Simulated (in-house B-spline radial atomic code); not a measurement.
**Ag: RPA and G0W0 on different mean-field starts**

G0W0 and RPA are one-shot methods. How much does the choice of start matter for Ag?

Program: an in-house B-spline radial atomic code, version 1. Level of theory: RPA, second order, AC-SOSEX and G0W0 (contour deformation) on a scalar-relativistic mean field, all electrons; no spin-orbit coupling, Breit or QED terms, no two-electron picture change. These are calculated values, not measurements, unless marked.

### Step 1. What is computed

```
element               : silver (Z = 47)
charge                : 0
electrons             : 47
configuration         : [Kr] 4d10 5s1
next ion, run as well : [Kr] 4d10
Hamiltonian           : scalar-relativistic (spin-free one-electron X2C), finite nucleus
starts                : Hartree-Fock, LDA (VWN5), PBE, PBE0, r2SCAN, HSE06, B3LYP, SCAN, TPSS, BHandHLYP, CAM-B3LYP, LC-ωPBE, ωB97X, PBEsol, BLYP, r2SCAN0, exchange-only LDA
```

The outer shells:

Ag
```
[Kr] core
4d [↑↓][↑↓][↑↓][↑↓][↑↓]
5s [↑ ]
```

### Step 2. Run with the Hartree-Fock start

Settings, as recorded:

```ini
Z = 47
electrons = 47.0
configuration = [Kr] 4d10 5s1
hamiltonian = x2c
method = hf
lmax = 9
rms_radius = 4.5454
spin_polarised = True
box_radius = 40.0
intervals = 72
```

The run is started by

```bash
python run_gw.py task.json out
```

task.json lists these runs, among others, and the program works through them in turn.

After this run come: Run with the LDA (VWN5) start; Run with the PBE start; Run with the PBE0 start; Run with the r2SCAN start; Run with the HSE06 start; Run with the B3LYP start; Run with the SCAN start; Run with the TPSS start; Run with the BHandHLYP start; Run with the CAM-B3LYP start; Run with the LC-ωPBE start; Run with the ωB97X start; Run with the PBEsol start; Run with the BLYP start; Run with the r2SCAN0 start; Run with the exchange-only LDA start.

Q: Predict the outcome of this session. Wanted: highest level, mean field; highest level, G0W0; RPA correlation energy; RPA+SOSEX.

**Answer**, as computed:

```
                                       quantity                                                          value
highest level, mean field (range over the runs)                                            -7.300 to -4.234 eV
      highest level, G0W0 (range over the runs)                                            -7.997 to -7.550 eV
                         RPA correlation energy                                       -3.688 to -3.347 hartree
                                      RPA+SOSEX                                     -2.5957 to -2.3582 hartree
          measured ionisation energy (5s shell)  7.5762 eV (NIST Atomic Spectra Database, ionization energies)
            G0W0 removal energy less that value                                           -0.0264 to +0.421 eV
```

In words: Across the starts the mean-field level varies by 3.07 eV and the G0W0 level by 0.45 eV (15 % as much). Starts without exact exchange bind the level too weakly, through self-interaction, and G0W0 pulls it down by 2.9 to 3.6 eV. The RPA energy is largest in size on LDA (VWN5) and smallest on Hartree-Fock, 9.2 % apart; over the runs it loosely follows the gap of the start, as smaller excitation energies give more correlation. The measured ionisation energy is 7.5762 eV; G0W0 misses it by -0.026 eV at best (on Hartree-Fock) and +0.42 eV at worst (on LDA (VWN5)). Breit and QED terms, left out, are small for this s level; most of the miss belongs to G0W0 and the Hamiltonian used. Read as a removal energy, the bare PBE level is off by -2.85 eV (-38 %) and the nearest bare level, LC-ωPBE's, by -0.276 eV. As differences of total energies the mean miss over the starts is 0.31 eV for mean field, 0.37 eV for RPA, 0.27 eV for RPA+SOSEX. Times range from 7.9 s (r2SCAN0) to 16 s (HSE06), a factor of 2.0; their misses are +0.28 eV (HSE06) and +0.32 eV (r2SCAN0).

**Sources of the measured values.**

From NIST Atomic Spectra Database, ionization energies: ionisation energy of Ag 7.57623 eV.

Timing: 15 timed runs behind this took 7.9 to 16 s of wall time each (median 12 s), on one thread (processor not recorded).
